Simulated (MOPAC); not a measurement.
# C8H16 (SMILES C1CCCCCCC1) at AM1

What is the adiabatic ionisation energy of C8H16 at AM1? 

The results are computed with MOPAC 23.2.5.

10 further runs of the same task are left out: 10 set aside as unsound or not needed.

**What was measured.**

From CRC Handbook of Chemistry and Physics, for the gas at 298.15 K: heat of formation -29.7 kcal/mol.

The results are compared with them further down.

## 1. The structure to begin with

C8H16 has 24 atoms, charge 0, and is taken as a singlet. As SMILES, `C1CCCCCCC1`. All atoms were displaced at random from a relaxed shape. The run starts from this shape.

Some bond lengths: C1–C2 1.530 Å, C2–C3 1.546 Å, C3–C4 1.544 Å, C4–C5 1.513 Å, C5–C6 1.539 Å, C6–C7 1.537 Å, C1–C8 1.526 Å, C7–C8 1.532 Å, C1–H9 1.105 Å, C1–H10 1.106 Å, C2–H11 1.101 Å, C2–H12 1.071 Å, C3–H13 1.104 Å, C3–H14 1.082 Å, C4–H15 1.084 Å, C4–H16 1.108 Å. Some angles: C1–C2–C3 115.7°, C2–C1–C8 117.6°, C2–C3–C4 115.2°, C3–C4–C5 115.4°, C4–C5–C6 117.7°, C5–C6–C7 113.9°, C6–C7–C8 114.9°, C1–C8–C7 116.5°, C1–C2–H11 106.1°, C1–C2–H12 108.2°.

## 2. A geometry optimisation at AM1

input.mop

```
AM1 CYCLES=300 PRECISE DISP GNORM=0.05 EF MULLIK THREADS=1 AUX(PRECISION=6)
cyclooctane
C1CCCCCCC1
C      1.201223     0.048085    -1.194114
C      1.279503    -1.321535    -0.515566
C      0.137738    -1.646522     0.474871
C     -1.274767    -1.235217     0.006773
C     -1.818413     0.034829     0.623421
C     -1.160898     1.365308     0.215664
C      0.277726     1.532101     0.730800
C      1.369899     1.282829    -0.313630
H      0.251113     0.122913    -1.753191
H      1.987416     0.061593    -1.972283
H      1.250196    -2.065550    -1.326738
H      2.216883    -1.388227    -0.001850
H      0.347329    -1.145788     1.436220
H      0.173108    -2.713514     0.649632
H     -1.289492    -1.172527    -1.074872
H     -1.938486    -2.068620     0.312102
H     -1.770557    -0.058601     1.715923
H     -2.874582     0.103136     0.353434
H     -1.771836     2.141330     0.631713
H     -1.190153     1.454546    -0.870039
H      0.401952     2.537698     1.076583
H      0.438403     0.888815     1.599478
H      2.324298     1.202265     0.191826
H      1.406273     2.134499    -0.990296
```

Command:

```console
$ mopac input.mop
```

input.out:

```text
MOPAC v23.2.5
AM1 CALCULATION RESULTS
[...]
 *  GNORM      - EXIT WHEN GRADIENT NORM DROPS BELOW 0.050
[...]
           Empirical Formula: C8 H16  =    24 atoms
      MOLECULAR POINT GROUP   :   C1
[...]
 CYCLE:     1 TIME:   0.012 TIME LEFT:  2.00D  GRAD.:   173.765 HEAT: -33.87030
[...]
 CYCLE:    57 TIME:   0.004 TIME LEFT:  2.00D  GRAD.:     0.044 HEAT: -43.77289
[...]
     SCF FIELD WAS ACHIEVED
[...]
                              SUM =        -43.77289 KCAL/MOL = FINAL HEAT OF FORMATION
          TOTAL ENERGY            =      -1246.20100 EV
          ELECTRONIC ENERGY       =      -6844.95909 EV
          CORE-CORE REPULSION     =       5598.75810 EV
          COSMO AREA              =        160.83 SQUARE ANGSTROMS
          COSMO VOLUME            =        168.07 CUBIC ANGSTROMS
          GRADIENT NORM           =          0.04367          =       0.00891 PER ATOM
          IONIZATION POTENTIAL    =         10.552645 EV
          HOMO LUMO ENERGIES (EV) =        -10.553  3.620
          NO. OF FILLED LEVELS    =         24
          MOLECULAR WEIGHT        =        112.2144         POINT GROUP:  Cs
[...]
                             CARTESIAN COORDINATES
   1    C        1.180874379     0.049471891    -1.198621007
   2    C        1.250032105    -1.293026010    -0.507324280
   3    C        0.133095555    -1.612459762     0.464247784
   4    C       -1.255678875    -1.224905531    -0.002157935
   5    C       -1.793595577     0.030970173     0.652368499
   6    C       -1.146159713     1.323895209     0.200556596
   7    C        0.267969174     1.512710645     0.711516241
   8    C        1.358401416     1.257867646    -0.307985209
   9    H        0.215807398     0.134823454    -1.764132967
  10    H        2.002612048     0.074704078    -1.968353586
  11    H        1.258772609    -2.083744027    -1.307229404
  12    H        2.226778326    -1.370733625     0.042137425
  13    H        0.348381226    -1.131124541     1.454504449
[...]
              NET ATOMIC CHARGES AND DIPOLE CONTRIBUTIONS
  ATOM NO.   TYPE          CHARGE      No. of ELECS.   s-Pop       p-Pop
    1          C          -0.151851        4.1519     1.21633     2.93552
    2          C          -0.149323        4.1493     1.21693     2.93239
    3          C          -0.151256        4.1513     1.21771     2.93354
    4          C          -0.151176        4.1512     1.21725     2.93392
    5          C          -0.152224        4.1522     1.21897     2.93325
    6          C          -0.151178        4.1512     1.21726     2.93391
    7          C          -0.151291        4.1513     1.21771     2.93358
    8          C          -0.149354        4.1494     1.21694     2.93242
    9          H           0.082238        0.9178     0.91776
   10          H           0.071209        0.9288     0.92879
   11          H           0.071976        0.9280     0.92802
   12          H           0.075322        0.9247     0.92468
[...]
 DIPOLE           X         Y         Z       TOTAL
 POINT-CHG.    -0.018     0.002    -0.022     0.028
 HYBRID         0.015    -0.001     0.002     0.015
 SUM           -0.002     0.002    -0.020     0.020
[...]
 * JOB ENDED NORMALLY *
[...]
```

Run time: 0.5 s. Hardware: 1 thread of Arm Neoverse N1, shared host.

The path in brief:

```
step  energy from the first frame kept (eV)  largest force (eV/Å)
   0                                 0.0000                2.5773
   3                                -0.3773                1.0203
   6                                -0.4150                0.4248
   9                                -0.4212                0.0936
  12                                -0.4243                0.0816
  15                                -0.4264                0.1190
  18                                -0.4273                0.0794
  21                                -0.4278                0.1065
  24                                -0.4285                0.0185
  27                                -0.4288                0.0424
  30                                -0.4291                0.0273
  33                                -0.4293                0.0138
  36                                -0.4294                0.0042
  39                                -0.4294                0.0021
  42                                -0.4294                0.0011
  45                                -0.4294                0.0008
  48                                -0.4294                0.0010
  51                                -0.4294                0.0012
  54                                -0.4294                0.0037
  56                                -0.4294                0.0005
```

After the run. Some bond lengths: C1–C2 1.512 Å, C2–C3 1.514 Å, C3–C4 1.515 Å, C4–C5 1.515 Å, C5–C6 1.515 Å, C6–C7 1.515 Å, C1–C8 1.512 Å, C7–C8 1.514 Å, C1–H9 1.122 Å, C1–H10 1.126 Å, C2–H11 1.125 Å, C2–H12 1.123 Å, C3–H13 1.122 Å, C3–H14 1.125 Å, C4–H15 1.121 Å, C4–H16 1.125 Å. Some angles: C1–C2–C3 116.5°, C2–C1–C8 115.8°, C2–C3–C4 115.1°, C3–C4–C5 113.9°, C4–C5–C6 115.3°, C5–C6–C7 113.9°, C6–C7–C8 115.1°, C1–C8–C7 116.5°, C1–C2–H11 107.4°, C1–C2–H12 109.0°.

## 3. The doublet cation: a geometry optimisation at AM1

calc.mop

```
CYCLES=300 DOUBLET GNORM=0.05 DISP UHF CHARGE=1 AM1 AUX(PRECISION=9) THREADS=1
C8H16 optimise

C      1.180874 +1     0.049472 +1    -1.198621 +1
C      1.250032 +1    -1.293026 +1    -0.507324 +1
C      0.133096 +1    -1.612460 +1     0.464248 +1
C     -1.255679 +1    -1.224906 +1    -0.002158 +1
C     -1.793596 +1     0.030970 +1     0.652368 +1
C     -1.146160 +1     1.323895 +1     0.200557 +1
C      0.267969 +1     1.512711 +1     0.711516 +1
C      1.358401 +1     1.257868 +1    -0.307985 +1
H      0.215807 +1     0.134823 +1    -1.764133 +1
H      2.002612 +1     0.074704 +1    -1.968354 +1
H      1.258773 +1    -2.083744 +1    -1.307229 +1
H      2.226778 +1    -1.370734 +1     0.042137 +1
H      0.348381 +1    -1.131125 +1     1.454504 +1
H      0.153484 +1    -2.722391 +1     0.645890 +1
H     -1.277318 +1    -1.112023 +1    -1.117244 +1
H     -1.960508 +1    -2.064987 +1     0.247661 +1
H     -1.695647 +1    -0.061928 +1     1.767025 +1
H     -2.892658 +1     0.096410 +1     0.423815 +1
H     -1.777947 +1     2.171032 +1     0.585458 +1
H     -1.170590 +1     1.391047 +1    -0.918191 +1
H      0.382099 +1     2.573847 +1     1.066935 +1
H      0.436151 +1     0.863451 +1     1.610819 +1
H      2.336166 +1     1.168625 +1     0.237875 +1
H      1.435218 +1     2.159962 +1    -0.975411 +1
```

Command:

```console
$ mopac calc.mop
```

calc.out, cut to the lines that bear on the results:

```text
MOPAC v23.2.5
AM1 CALCULATION RESULTS
[...]
 *  GNORM      - EXIT WHEN GRADIENT NORM DROPS BELOW 0.050
[...]
           Empirical Formula: C8 H16  =    24 atoms
      MOLECULAR POINT GROUP   :   Cs
[...]
 CYCLE:     1 TIME:   0.016 TIME LEFT:  2.00D  GRAD.:    98.107 HEAT:  193.7807
[...]
 CYCLE:    56 TIME:   0.008 TIME LEFT:  2.00D  GRAD.:     0.048 HEAT:  184.4584
[...]
     SCF FIELD WAS ACHIEVED
[...]
                              SUM =        184.45835 KCAL/MOL = FINAL HEAT OF FORMATION
          TOTAL ENERGY            =      -1236.30395 EV
          ELECTRONIC ENERGY       =      -6868.32506 EV
          CORE-CORE REPULSION     =       5632.02111 EV
          COSMO AREA              =        160.20 SQUARE ANGSTROMS
          COSMO VOLUME            =        165.86 CUBIC ANGSTROMS
          GRADIENT NORM           =          0.04757          =       0.00971 PER ATOM
          IONIZATION POTENTIAL    =         14.816840 EV
          ALPHA SOMO LUMO (EV)    =        -14.817 -3.829
          BETA  SOMO LUMO (EV)    =        -15.573 -7.856
          NO. OF ALPHA ELECTRONS  =         24
          NO. OF BETA  ELECTRONS  =         23
          MOLECULAR WEIGHT        =        112.2144         POINT GROUP:  Cs
[...]
                             CARTESIAN COORDINATES
[...]
              NET ATOMIC CHARGES AND DIPOLE CONTRIBUTIONS
  ATOM NO.   TYPE          CHARGE      No. of ELECS.   s-Pop       p-Pop
    1          C          -0.168051        4.1681     1.22093     2.94712
    2          C          -0.205136        4.2051     1.22346     2.98168
    3          C          -0.048076        4.0481     1.26590     2.78217
    4          C          -0.202944        4.2029     1.22413     2.97882
    5          C          -0.161242        4.1612     1.22580     2.93545
    6          C          -0.202946        4.2029     1.22415     2.97880
    7          C          -0.048065        4.0481     1.26591     2.78215
    8          C          -0.205128        4.2051     1.22346     2.98167
    9          H           0.105817        0.8942     0.89418
   10          H           0.133025        0.8670     0.86697
   11          H           0.162481        0.8375     0.83752
   12          H           0.125341        0.8747     0.87466
[...]
                    (S**2)  =    0.766969
[...]
 * JOB ENDED NORMALLY *
[...]
```

Wall time 0.64 s (1 thread of Arm Neoverse N1, shared host).

Steps, from the record of the run:

```
step  energy from the first frame kept (eV)  largest force (eV/Å)
   0                                 0.0000                1.9669
   3                                -0.1553                0.4740
   6                                -0.1771                0.3690
   9                                -0.1953                0.2335
  12                                -0.2079                0.5217
  15                                -0.2353                0.7215
  18                                -0.2736                0.5447
  21                                -0.3364                0.8694
  24                                -0.3798                0.3407
  27                                -0.3898                0.1741
  30                                -0.3976                0.1811
  33                                -0.4013                0.0825
  36                                -0.4036                0.0469
  39                                -0.4041                0.0178
  42                                -0.4042                0.0107
  45                                -0.4042                0.0054
  48                                -0.4042                0.0036
  51                                -0.4043                0.0016
  54                                -0.4043                0.0012
  55                                -0.4043                0.0010
```

After the run. Some bond lengths: C1–C2 1.515 Å, C2–C3 1.492 Å, C3–C4 1.498 Å, C4–C5 1.519 Å, C5–C6 1.519 Å, C6–C7 1.498 Å, C1–C8 1.515 Å, C7–C8 1.492 Å, C1–H9 1.123 Å, C1–H10 1.125 Å, C2–H11 1.132 Å, C2–H12 1.125 Å, C3–H13 1.279 Å, C3–H14 1.122 Å, C4–H15 1.125 Å, C4–H16 1.128 Å. Some angles: C1–C2–C3 115.0°, C2–C1–C8 113.8°, C2–C3–C4 117.8°, C3–C4–C5 114.2°, C4–C5–C6 113.5°, C5–C6–C7 114.2°, C6–C7–C8 117.8°, C1–C8–C7 115.0°, C1–C2–H11 108.0°, C1–C2–H12 109.8°.

## 4. What came out

At AM1:

| quantity | value |
| --- | --- |
| run 1, AM1: total energy at the end | -45.79704 Eh |
| run 1, AM1: dipole moment | 0.02 D |
| run 1, AM1: HOMO energy | -10.55 eV |
| run 1, AM1: LUMO energy | 3.62 eV |
| run 1, AM1: HOMO–LUMO gap | 14.17 eV |
| run 1, AM1: heat of formation | -43.8 kcal/mol |
| doublet cation: total energy at the end | -45.43333 Eh |
| doublet cation: HOMO energy (over α and β) | -14.82 eV |
| doublet cation: LUMO energy (over α and β) | -7.86 eV |
| doublet cation: heat of formation | 184.5 kcal/mol |
| doublet cation: ⟨S²⟩ | 0.767 |
| adiabatic ionisation energy (to the doublet cation, no zero-point term) | 9.897 eV |

**Reading.** The adiabatic ionisation energy (to the doublet cation, no zero-point term) is 9.90 eV (228 kcal/mol). The optimisation (run 1, AM1) took 56 steps and changed the energy by -0.429 eV. Mulliken charges (run 1, AM1) run from -0.25 on C5 to +0.13 on H15. The measured heat of formation at 298 K is -29.7 kcal/mol (CRC Handbook of Chemistry and Physics); the method is off by -14.0 kcal/mol. The optimisation (doublet cation) took 55 steps and changed the energy by -0.404 eV.
